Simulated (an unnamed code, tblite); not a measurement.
# Cd9Te9 wurtzite hole sphere (Cd₉Te₉H₂₄): which spin state is lowest

Is the singlet the ground state of Cd9Te9 wurtzite hole sphere (Cd₉Te₉H₂₄)? Other spin states are computed and compared level by level.

The runs use the unnamed code, Gaussian basis; as each input shows.

Plan: triplet, at the geometry of the singlet (GFN1-xTB, GFN2-xTB, PBE0-D4/def2-TZVP, PBE-D4/def2-TZVP); the singlet's energies come from earlier runs.

1 further run of the same task is left out (set aside as unsound or not needed).

### Step 1. The structure

The singlet was relaxed beforehand with r2SCAN-D4/def2-SVP.

42 atoms, charge 0, spin multiplicity 1.

Bond lengths: Cd1–H19 1.682 Å, Cd1–H20 1.682 Å, Te2–Cd5 3.140 Å, Te2–H21 1.668 Å, Te2–H22 1.668 Å, Te3–Cd4 2.893 Å, Te3–Cd11 2.893 Å, Te3–H23 1.666 Å, Cd4–Te6 3.159 Å, Cd4–Te7 2.893 Å, Cd4–H24 1.699 Å, Cd5–Te6 2.909 Å, Cd5–Te12 2.909 Å, Cd5–H25 1.691 Å, Te6–Cd9 2.909 Å, Te6–H26 1.666 Å, Te7–Cd14 2.893 Å, Te7–H27 1.666 Å and more. Angles: H19–Cd1–H20 172.5°, Cd5–Te2–H21 92.6°, Cd5–Te2–H22 92.6°, H21–Te2–H22 90.3°, Cd4–Te3–Cd11 125.8°, Cd4–Te3–H23 94.6°, Cd11–Te3–H23 94.7°, Te3–Cd4–Te6 93.7°, Te3–Cd4–Te7 108.5°, Te3–Cd4–H24 123.2°, Te6–Cd4–Te7 93.7°, Te6–Cd4–H24 104.2°, Te7–Cd4–H24 123.2°, Te2–Cd5–Te6 94.2°, Te2–Cd5–Te12 94.3°, Te2–Cd5–H25 108.3°, Te6–Cd5–Te12 91.4°, Te6–Cd5–H25 129.5° and more.

Cd, Te take a core potential in the def2 sets. No spin-orbit coupling is included.

### Step 2. Triplet at the fixed geometry, GFN1-xTB

Tight binding, by tblite at 300 K electronic temperature and without a spin-polarisation term:

```python
tblite.interface.Calculator('GFN1-xTB', numbers, positions, charge=0, uhf=2).singlepoint()
```

Energy -1493.0501 eV.

### Step 3. Triplet at the fixed geometry, GFN2-xTB

Tight binding, by tblite at 300 K electronic temperature and without a spin-polarisation term:

```python
tblite.interface.Calculator('GFN2-xTB', numbers, positions, charge=0, uhf=2).singlepoint()
```

Energy -1238.4314 eV.

### Step 4. Triplet at the fixed geometry, PBE0-D4/def2-TZVP

Contents of in.yaml:

```yaml
crystal:
  periodic: [false, false, false]
  atoms:
    - {symbol: Cd, position_ang: [0.001053, -6.133477, -2.330753]}
    - {symbol: Te, position_ang: [-0.002919, -5.099968, 1.102225]}
    - {symbol: Te, position_ang: [0.000209, -2.713550, -2.116548]}
    - {symbol: Cd, position_ang: [-2.575615, -1.488188, -1.631754]}
    - {symbol: Cd, position_ang: [-0.000788, -2.577255, 2.971160]}
    - {symbol: Te, position_ang: [-2.081816, -1.200612, 1.475022]}
    - {symbol: Te, position_ang: [-2.348423, 1.354793, -2.118663]}
    - {symbol: Cd, position_ang: [-5.308730, 3.064684, -2.337351]}
    - {symbol: Cd, position_ang: [-2.233130, 1.291063, 2.969240]}
    - {symbol: Te, position_ang: [-4.414201, 2.554758, 1.097507]}
    - {symbol: Cd, position_ang: [2.575501, -1.487094, -1.632143]}
    - {symbol: Te, position_ang: [2.081100, -1.201913, 1.474769]}
    - {symbol: Te, position_ang: [2.347621, 1.356044, -2.118816]}
    - {symbol: Cd, position_ang: [-0.000742, 2.974449, -1.632393]}
    - {symbol: Cd, position_ang: [2.234763, 1.289705, 2.968832]}
    - {symbol: Te, position_ang: [0.001028, 2.403998, 1.474445]}
    - {symbol: Cd, position_ang: [5.309607, 3.063182, -2.337851]}
    - {symbol: Te, position_ang: [4.418805, 2.547885, 1.096828]}
    - {symbol: H, position_ang: [-1.676916, -6.242459, -2.350841]}
    - {symbol: H, position_ang: [1.679080, -6.242368, -2.346115]}
    - {symbol: H, position_ang: [-1.190072, -5.856197, 1.996466]}
    - {symbol: H, position_ang: [1.173459, -5.864448, 2.003711]}
    - {symbol: H, position_ang: [-0.000557, -2.387549, -3.750620]}
    - {symbol: H, position_ang: [-4.044079, -2.335583, -1.743175]}
    - {symbol: H, position_ang: [-0.000506, -3.106651, 4.577484]}
    - {symbol: H, position_ang: [-3.390740, -1.955939, 2.176397]}
    - {symbol: H, position_ang: [-2.062829, 1.190704, -3.752064]}
    - {symbol: H, position_ang: [-6.243156, 1.666559, -2.348070]}
    - {symbol: H, position_ang: [-4.563354, 4.571859, -2.362178]}
    - {symbol: H, position_ang: [-2.692855, 1.556907, 4.575033]}
    - {symbol: H, position_ang: [-5.666416, 1.913892, 1.993130]}
    - {symbol: H, position_ang: [-4.479891, 3.958481, 1.995394]}
    - {symbol: H, position_ang: [4.044548, -2.333419, -1.744091]}
    - {symbol: H, position_ang: [3.389797, -1.958092, 2.175659]}
    - {symbol: H, position_ang: [2.062747, 1.191347, -3.752278]}
    - {symbol: H, position_ang: [-0.001768, 4.669870, -1.743850]}
    - {symbol: H, position_ang: [2.694925, 1.555798, 4.574455]}
    - {symbol: H, position_ang: [0.001438, 3.915246, 2.175791]}
    - {symbol: H, position_ang: [6.242086, 1.663978, -2.359320]}
    - {symbol: H, position_ang: [4.566070, 4.571485, -2.352059]}
    - {symbol: H, position_ang: [5.667975, 1.904948, 1.995247]}
    - {symbol: H, position_ang: [4.487708, 3.953108, 1.992101]}
basis:
  gaussian: {orbitals: def2-TZVP, fitting: {mean_field: def2-universal-jkfit}}
magnetization: {spin_polarized: true, initial_magnetization: 2}
hamiltonian: {xc: pbe0, dispersion: d4}
scf: {omitted_lower_state_checks: [starts]}
output: {orbitals: {seedname: orbitals}}
```

The run is started by

```console
dft run in.yaml --threads 4 --pin off --events-out ev --progress --plain --max-ram 66560MiB --backend cuda --devices 0, --max-vram 37GiB
```

Log:

```text
Functional definition: PBE0
  name "PBE0"
  cite "Adamo & Barone, J. Chem. Phys. 110, 6158 (1999) doi:10.1063/1.478522"
  cite "Perdew, Burke & Ernzerhof, Phys. Rev. Lett. 77, 3865 (1996) doi:10.1103/PhysRevLett.77.3865"
  parent pbe
  parameter a = 0.25
  parameter kappa = 0.804
  parameter beta = 0.06672455060314922
  exchange = (1 - a)*pbe_x(kappa = kappa, mu = beta*pi^2/3) + a*exact_x
  correlation = pbe_c(beta = beta)
these checks for a lower state are left out or cut short: starts
4689 factors; integrals over basis functions are off by at most 6.0e-1 eV
mean field evaluation 1: about -107109.4934 eV, gradient 4.2e1 eV
mean field evaluation 2: about -107104.9128 eV, gradient 5.7e1 eV
mean field evaluation 4: about -107116.7064 eV, gradient 4.9e0 eV
mean field evaluation 8: about -107116.8433 eV, gradient 7.8e-1 eV
mean field evaluation 16: about -107116.8513 eV, gradient 1.9e-2 eV
mean field evaluation 32: about -107116.8565 eV, gradient 6.3e-2 eV
mean field -107116.86245250 eV, -3936.4720887121 hartree, gradient 5.9e-6 eV, S^2 2.008479; 0 other end points of the search recorded, 0 dependent functions left out
reference -107116.86256521 eV, -3936.4720928544 hartree; 211, 209 occupied and 743, 745 virtual orbitals, 4689 factors
Total energy: -107119.77331622 eV, -3936.5790609809 hartree
Checks for a lower state left out: starts
```

Run time: 57 s. Hardware: 1 × H100 (card shared with other runs) with 4 threads of AMD EPYC 7R13, shared host; peak host memory 1.8 GiB.

HOMO -2.81 eV, LUMO -5.61 eV (over both spins; with the spin held, an empty level of the minority spin lies below the top filled one); ⟨S²⟩ 2.008 (pure: 2.00).

### Step 5. Triplet at the fixed geometry, PBE-D4/def2-TZVP

start.molden holds the orbitals of an earlier run on this state, given as this run's starting guess.

Edit in.yaml of step 4 so:

```diff
@@ -46,5 +46,5 @@
 basis:
-  gaussian: {orbitals: def2-TZVP, fitting: {mean_field: def2-universal-jkfit}}
+  gaussian: {orbitals: def2-TZVP, fitting: {mean_field: def2-universal-jkfit}, initial_orbitals: start.molden}
 magnetization: {spin_polarized: true, initial_magnetization: 2}
-hamiltonian: {xc: pbe0, dispersion: d4}
+hamiltonian: {xc: pbe, dispersion: d4}
 scf: {omitted_lower_state_checks: [starts]}
```

Same command.

Log, shortened:

```text
Functional definition: PBE
  name "PBE"
  cite "Perdew, Burke & Ernzerhof, Phys. Rev. Lett. 77, 3865 (1996) doi:10.1103/PhysRevLett.77.3865"
  parent pbe
[...]
4689 factors; integrals over basis functions are off by at most 6.0e-1 eV
[...]
mean field -107114.79500967 eV, -3936.3961115896 hartree, gradient 1.8e-6 eV, S^2 2.002166; 0 other end points of the search recorded, 0 dependent functions left out
reference -107114.79515872 eV, -3936.3961170671 hartree; 211, 209 occupied and 743, 745 virtual orbitals, 4689 factors
Total energy: -107117.94208824 eV, -3936.5117645938 hartree
Checks for a lower state left out: starts
```

It took 41 s on 1 × H100 (card shared with other runs) with 4 threads of AMD EPYC 7R13, shared host; peak host memory 1.8 GiB.

From the report: HOMO -2.64 eV, LUMO -5.83 eV (over both spins; with the spin held, an empty level of the minority spin lies below the top filled one); ⟨S²⟩ 2.002 (pure: 2.00).

### Step 6. Triplet less singlet, vertical

The singlet's energies are those of its earlier runs, whose logs aren't repeated here.

| level | triplet less singlet, vertical (kJ/mol) | time |
| --- | --- | --- |
| GFN1-xTB | +382.0 | – |
| GFN2-xTB | +294.4 | – |
| PBE-D4/def2-TZVP | +296.5 | 52 s |
| PBE0-D4/def2-TZVP | +367.3 | 67 s |

Times add the two runs. Tight binding without a spin term can't rank spin states.

### Step 7. Summary of results

| quantity | value |
| --- | --- |
| triplet less singlet, vertical, functionals in def2-TZVP | +296.5 (PBE-D4) to +367.3 kJ/mol (PBE0-D4) |

What this shows: All functionals put the triplet above the singlet, over a spread of 70.8 kJ/mol. The checks for a lower triplet were left out, so another state of that spin may lie lower. These are electronic energies, without zero-point motion, entropy or surroundings.
